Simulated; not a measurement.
# AlGaN2: rattled cells, part 2 of 2

This session takes AlGaN2 and sets out to compute energies and forces of randomly disturbed cells.

DFT LDA, scalar-relativistic, plane waves, PAW. Earlier steps stand in the parts before.

### Step 11. At rms move = 0.269 Å

Input file input.yaml:

```yaml
crystal:
  lattice:
    - [3.1408770487, 0.0, 0.0]
    - [0.0, 3.1408770487, 0.0]
    - [0.0, 0.0, 4.42383794]
  atoms:
    - { symbol: Al, position: [0.44501945, 0.5403794906, 0.4706622011] }
    - { symbol: Ga, position: [0.0501752155, -0.0509349863, -0.0397132719] }
    - { symbol: "N", position: [0.4338114528, 0.0215151174, 0.7698242105] }
    - { symbol: "N", position: [0.0709938818, 0.4890403782, 0.2992268603] }
basis:
  ecutwfc: 420
kpoints:
  mp_grid: { grid: [8, 8, 6] }
hamiltonian:
  xc: lda
scf:
  occupations: { method: gaussian, width: 0.05 }
output:
  forces: true
  stress: true
  eigenvalues: true
```

Command:

```
dft run input.yaml --threads 2 --pin off --max-ram 5120MiB --backend cpu --events-out ev --progress --plain --runs-dir out
```

The program printed (excerpt; [...] marks lines left out):

```text
Warning: RAYON_NUM_THREADS=2 ignored (pool sized by the plan → 2); use --threads N
[...]
Pseudopotentials: kind: paw
Pseudopotential: Al, paw, valence charge 3, recommended cutoff 420 eV (normal), Al.paw
Pseudopotential: Ga, paw, valence charge 13, recommended cutoff 420 eV (normal), Ga.paw
Pseudopotential: N, paw, valence charge 5, recommended cutoff 420 eV (normal), N.paw
Functional definition: SPW92
[...]
Crystal: 4 atoms, lattice volume = 43.642 Å³
Basis set: ecut = 420 eV, 855 PW (Γ)
Bands: 17, of which v1, the nominal top of the filled ones, is band 13 counted from 1 (12 counted from 0)
Symmetry: 1 space group operations
Space group: P1 (ITA 1), of the structure as read, at distance tolerance 3.5e-5 Å
k-points: 196 of 384 (time reversal used)
[...]
SCF iter   1: F=—  HF=-4964.953332 eV  |F-HF|=—  |Δ(HF+E_count)|=         —  Δρ=1.07e-2  dr2=4.80e-2  ethr=1.77e-3  ⟨swp⟩=5.8  Hψ=17780  notcnv=0
[...]
SCF iter   6: F=-4964.939857 eV  HF=-4964.939857 eV  |F-HF|=3.99e-9  |Δ(HF+E_count)|=   6.28e-9  Δρ=8.53e-6  dr2=1.79e-8  ethr=3.85e-10  ⟨swp⟩=5.0  Hψ=15761  notcnv=0
[...]
SCF converged after 6 iterations
Free energy (F): -4964.939857 eV
[...]
E sigma→0 (E₀):  -4964.939857 eV
Fermi energy:    9.490306 eV
[...]
--- Forces (eV/Å), atoms counted from 1 ---
  atom   1  Al    19.10358528     1.46424858    12.52410203
  atom   2  Ga   -14.22560772    -1.73472646    10.97882347
  atom   3  N     15.08254134     1.87892504   -10.45636392
  atom   4  N    -19.96061237    -1.60845515   -13.04654999
[...]
--- Stress (GPa, compression-positive) ---
      112.511893      22.636084       8.727278
       22.636089      -9.031649       0.937285
        8.727274       0.937283      48.523122
  P = ⅓ Tr σ = 50.6678 GPa (506.678 kbar)
--- Band table (eV; the first three rows and the last of 196) ---
  k-point 0: bands = ["-8.7123", "-6.4361", "-5.8182", "-5.6963", "-5.5689", "-5.4741", "-3.5211", "2.4341", "5.5637", "5.8454", "7.1646", "7.9889", "8.3083", "10.6723", "11.6850", "14.8480", "17.8537"]
[...]
```

It took 2.6 s on 2 threads of AMD EPYC 9R45 (Zen 5), shared host; peak memory 0.49 GiB.

### Step 12. Changed: symmetry.detect false, mp_grid.grid [3, 3, 2], occupations.method fermi_dirac, occupations.width 0.15

input.yaml: that of step 11 with these lines changed.

```diff
@@ -10,2 +10,3 @@
     - { symbol: "N", position: [0.0709938818, 0.4890403782, 0.2992268603] }
+  symmetry: { detect: false }
 basis:
@@ -13,3 +14,3 @@
 kpoints:
-  mp_grid: { grid: [8, 8, 6] }
+  mp_grid: { grid: [3, 3, 2] }
 hamiltonian:
@@ -17,6 +18,6 @@
 scf:
-  occupations: { method: gaussian, width: 0.05 }
+  occupations: { method: fermi_dirac, width: 0.15 }
 output:
   forces: true
+  eigenvalues: true
   stress: true
-  eigenvalues: true
```

Command:

```
dft run input.yaml --threads 2 --pin off --max-ram 5120MiB --backend cpu --events-out ev --progress --plain --runs-dir out
```

The program printed (excerpt; [...] marks lines left out):

```text
Warning: RAYON_NUM_THREADS=2 ignored (pool sized by the plan → 2); use --threads N
[...]
[... 5 set-up lines as earlier in the session ...]
[...]
Crystal: 4 atoms, lattice volume = 43.642 Å³
Basis set: ecut = 420 eV, 855 PW (Γ)
Bands: 17, of which v1, the nominal top of the filled ones, is band 13 counted from 1 (12 counted from 0)
[... 1 set-up line as earlier in the session ...]
k-points: 10 of 18 (time reversal used)
[...]
SCF iter   1: F=—  HF=-4964.804697 eV  |F-HF|=—  |Δ(HF+E_count)|=         —  Δρ=9.14e-3  dr2=2.99e-2  ethr=1.77e-3  ⟨swp⟩=5.2  Hψ=874  notcnv=0
[...]
SCF iter   6: F=-4964.796093 eV  HF=-4964.796093 eV  |F-HF|=7.48e-9  |Δ(HF+E_count)|=   1.16e-9  Δρ=8.51e-6  dr2=1.98e-8  ethr=3.85e-10  ⟨swp⟩=5.0  Hψ=815  notcnv=0
[...]
SCF converged after 6 iterations
Free energy (F): -4964.796093 eV
[...]
E sigma→0 (E₀):  -4964.795999 eV
Entropy (-TS):   -0.000188 eV (-0.047 meV/atom)
Fermi energy:    9.576955 eV
[...]
--- Forces (eV/Å), atoms counted from 1 ---
  atom   1  Al    19.05867603     1.43607899    12.51341624
  atom   2  Ga   -14.27540876    -1.71392307    10.94607619
  atom   3  N     15.12567707     1.85868982   -10.51955802
  atom   4  N    -19.90905606    -1.58086037   -12.93990822
[...]
--- Stress (GPa, compression-positive) ---
      112.948133      22.563666       8.542037
       22.563670      -7.621067       0.965309
        8.542034       0.965306      46.888406
  P = ⅓ Tr σ = 50.7385 GPa (507.385 kbar)
--- Band table (eV; the first three rows and the last of 10) ---
  k-point 0: bands = ["-8.6851", "-6.4271", "-5.8253", "-5.7054", "-5.5856", "-5.4907", "-3.4979", "2.4504", "5.5933", "5.8804", "7.2001", "8.0268", "8.3500", "10.6853", "11.6862", "14.8520", "17.8617"]
[...]
```

Run time: 0.32 s. Hardware: 2 threads of AMD EPYC 9R45 (Zen 5), shared host; peak memory 0.33 GiB.

| run | ending | energy change | pressure (GPa) | gap (eV) | force (eV/Å) | cycles | time |
| --- | --- | --- | --- | --- | --- | --- | --- |
| step 11 | converged | 0 | 50.7 | 2.36 | 23.90 | 6 | 2.6 s |
| variant | converged | +36.0 meV/atom (σ→0) | 50.7 | 2.34 | 23.80 | 6 | 0.32 s |

Changing the use of symmetry, k-point mesh and smearing moves the energy by +36.0 meV/atom (σ→0 values), and the gap on the mesh goes from 2.36 to 2.34 eV and the largest force goes from 23.90 to 23.80 eV/Å. More than one kind of setting changed, and this run alone doesn't tell their shares apart. A gap read on a mesh depends on which points the mesh holds, and a coarse mesh shifts the density too. Cost: 0.32 s against 2.6 s. These settings are too coarse to quote as the system's properties.

### Step 13. At rms move = 0.550 Å

Input file input.yaml:

```yaml
crystal:
  lattice:
    - [3.1332561186, 0.0340269964, -0.000598133]
    - [0.0340269964, 3.159926572, -0.0122512097]
    - [-0.0008424537, -0.017255488, 4.3558894749]
  atoms:
    - { symbol: Al, position: [0.4354645485, 0.4092382779, 0.4617852926] }
    - { symbol: Ga, position: [0.1969045421, -0.1468656953, 0.0470472985] }
    - { symbol: "N", position: [0.4202309729, 0.0854306589, 0.7062957886] }
    - { symbol: "N", position: [-0.0526000635, 0.6521967584, 0.2848716203] }
basis:
  ecutwfc: 420
kpoints:
  mp_grid: { grid: [8, 8, 6] }
hamiltonian:
  xc: lda
scf:
  occupations: { method: gaussian, width: 0.05 }
output:
  forces: true
  stress: true
  eigenvalues: true
```

Command:

```
dft run input.yaml --threads 2 --pin off --max-ram 5120MiB --backend cpu --events-out ev --progress --plain --runs-dir out
```

The program printed (excerpt; [...] marks lines left out):

```text
[...]
SCF converged after 7 iterations
Free energy (F): -4963.664380 eV
[...]
E sigma→0 (E₀):  -4963.664224 eV
Entropy (-TS):   -0.000313 eV (-0.078 meV/atom)
Fermi energy:    9.120818 eV
[...]
--- Forces (eV/Å), atoms counted from 1 ---
  atom   1  Al     2.02685111     9.95834044    -5.32842068
  atom   2  Ga     8.23459078     8.84050406   -16.67917533
  atom   3  N     -0.57375552    -9.48302425    10.57080593
  atom   4  N     -9.68774591    -9.31584731    11.43681085
[...]
--- Stress (GPa, compression-positive) ---
       23.840563      21.787152     -25.199021
       21.787160      54.785937     -58.075601
      -25.199044     -58.075610      92.256545
  P = ⅓ Tr σ = 56.9610 GPa (569.610 kbar)
--- Band table (eV; the first three rows and the last of 196) ---
  k-point 0: bands = ["-9.6475", "-6.5642", "-6.4744", "-6.2429", "-6.1745", "-5.6654", "-4.2125", "2.3501", "5.2828", "6.0787", "6.6733", "8.5384", "8.8910", "9.0549", "12.3895", "13.2586", "19.0473"]
[...]
```

Run time: 2.9 s. Hardware: 2 threads of AMD EPYC 9R45 (Zen 5), shared host; peak memory 0.49 GiB.

### Step 14. At rms move = 0.054 Å

Input file input.yaml:

```yaml
crystal:
  lattice:
    - [3.1408770487, 0.0, 0.0]
    - [0.0, 3.1408770487, 0.0]
    - [0.0, 0.0, 4.42383794]
  atoms:
    - { symbol: Al, position: [0.5069270442, 0.4934928374, 0.4969535904] }
    - { symbol: Ga, position: [-0.0103256971, 0.0105524417, -0.0074757801] }
    - { symbol: "N", position: [0.5113224323, 0.0069558668, 0.7517822641] }
    - { symbol: "N", position: [-0.0079237795, 0.4889988542, 0.2587399256] }
basis:
  ecutwfc: 420
kpoints:
  mp_grid: { grid: [8, 8, 6] }
hamiltonian:
  xc: lda
scf:
  occupations: { method: gaussian, width: 0.05 }
output:
  forces: true
  stress: true
  eigenvalues: true
```

Command:

```
dft run input.yaml --threads 2 --pin off --max-ram 5120MiB --backend cpu --events-out ev --progress --plain --runs-dir out
```

The program printed (excerpt; [...] marks lines left out):

```text
[...]
SCF converged after 6 iterations
Free energy (F): -4971.737513 eV
[...]
E sigma→0 (E₀):  -4971.737513 eV
Fermi energy:    9.599855 eV
[...]
--- Forces (eV/Å), atoms counted from 1 ---
  atom   1  Al    -0.61558104     0.40984049     0.30447831
  atom   2  Ga     1.05843259    -0.65301817     0.96815434
  atom   3  N     -1.15722080    -0.49422064    -1.40557292
  atom   4  N      0.71437849     0.73738836     0.13293110
[...]
--- Stress (GPa, compression-positive) ---
       -0.736418       0.009916       1.425833
        0.009916      -6.758442       0.728205
        1.425833       0.728206      -3.142705
  P = ⅓ Tr σ = -3.5459 GPa (-35.459 kbar)
--- Band table (eV; the first three rows and the last of 196) ---
  k-point 0: bands = ["-7.3317", "-6.0313", "-5.0330", "-4.9867", "-4.9616", "-4.7837", "-3.4132", "2.5337", "5.6930", "5.8122", "7.9424", "8.0343", "8.2196", "10.9801", "11.4924", "15.5040", "19.1171"]
[...]
```

Wall time 2.7 s (2 threads of AMD EPYC 9R45 (Zen 5), shared host); peak memory 0.49 GiB.

### Step 15. All points together

Collected from the runs (energy zero: the undisturbed cell):

| rms move (Å) | ΔE (meV/atom) | largest force (eV/Å) | shortest distance (Å) | pressure (GPa) | gap on the mesh (eV) |
| --- | --- | --- | --- | --- | --- |
| 0.000 | 0.0 | 0.20 | 1.89 | -5.0 | 2.86 |
| 0.054 | 33.8 | 1.89 | 1.84 | -3.5 | 2.76 |
| 0.064 | 148.2 | 2.39 | 1.78 | -7.1 | 2.07 |
| 0.106 | 177.8 | 5.15 | 1.70 | 0.7 | 2.41 |
| 0.127 | 162.0 | 4.13 | 1.76 | -1.3 | 2.02 |
| 0.136 | 152.3 | 3.47 | 1.81 | -0.5 | 2.44 |
| 0.269 | 1733.2 | 23.90 | 1.41 | 50.7 | 2.36 |
| 0.327 | 1337.4 | 17.58 | 1.50 | 42.0 | 2.10 |
| 0.550 | 2052.1 | 20.60 | 1.46 | 57.0 | 0.00 |

Where the gap reads zero, the mesh chosen for the insulator is on the coarse side.

### Step 16. What came out

This closing draws on all 2 parts.

| quantity | value |
| --- | --- |
| costliest cell | 2052.1 meV/atom at an rms move of 0.550 Å |
| step 5, run with xc rpbe, pseudopotentials.kind nc, pseudopotentials.accuracy standard, ecutwfc left out (against step 4) | converged; the pressure goes from -0.5 to 12.6 GPa; the gap on the mesh goes from 2.44 to 2.52 eV |
| step 7, run with symmetry.detect false, accuracy medium (against step 6) | 0.0 meV/atom |
| step 12, run with symmetry.detect false, mp_grid.grid [3, 3, 2], occupations.method fermi_dirac, occupations.width 0.15 (against step 11) | +36.0 meV/atom; the gap on the mesh goes from 2.36 to 2.34 eV; the largest force goes from 23.90 to 23.80 eV/Å |

**Reading.** The cost runs from 33.8 to 2052.1 meV/atom. Energy over the square of the rms move lies between 6.8 and 36.1 eV/Å² per atom; a harmonic solid under isotropic random moves would keep it roughly constant, while strain and close contacts change it. The gap on the mesh, 2.86 eV at the start, reads zero at rms move = 0.550. Spin polarisation is off in the runs that give these values; a magnetic solution could lie lower. Where forces pass 15 eV/Å atoms stand far too close, the PAW spheres overlap strongly and those numbers are rough.
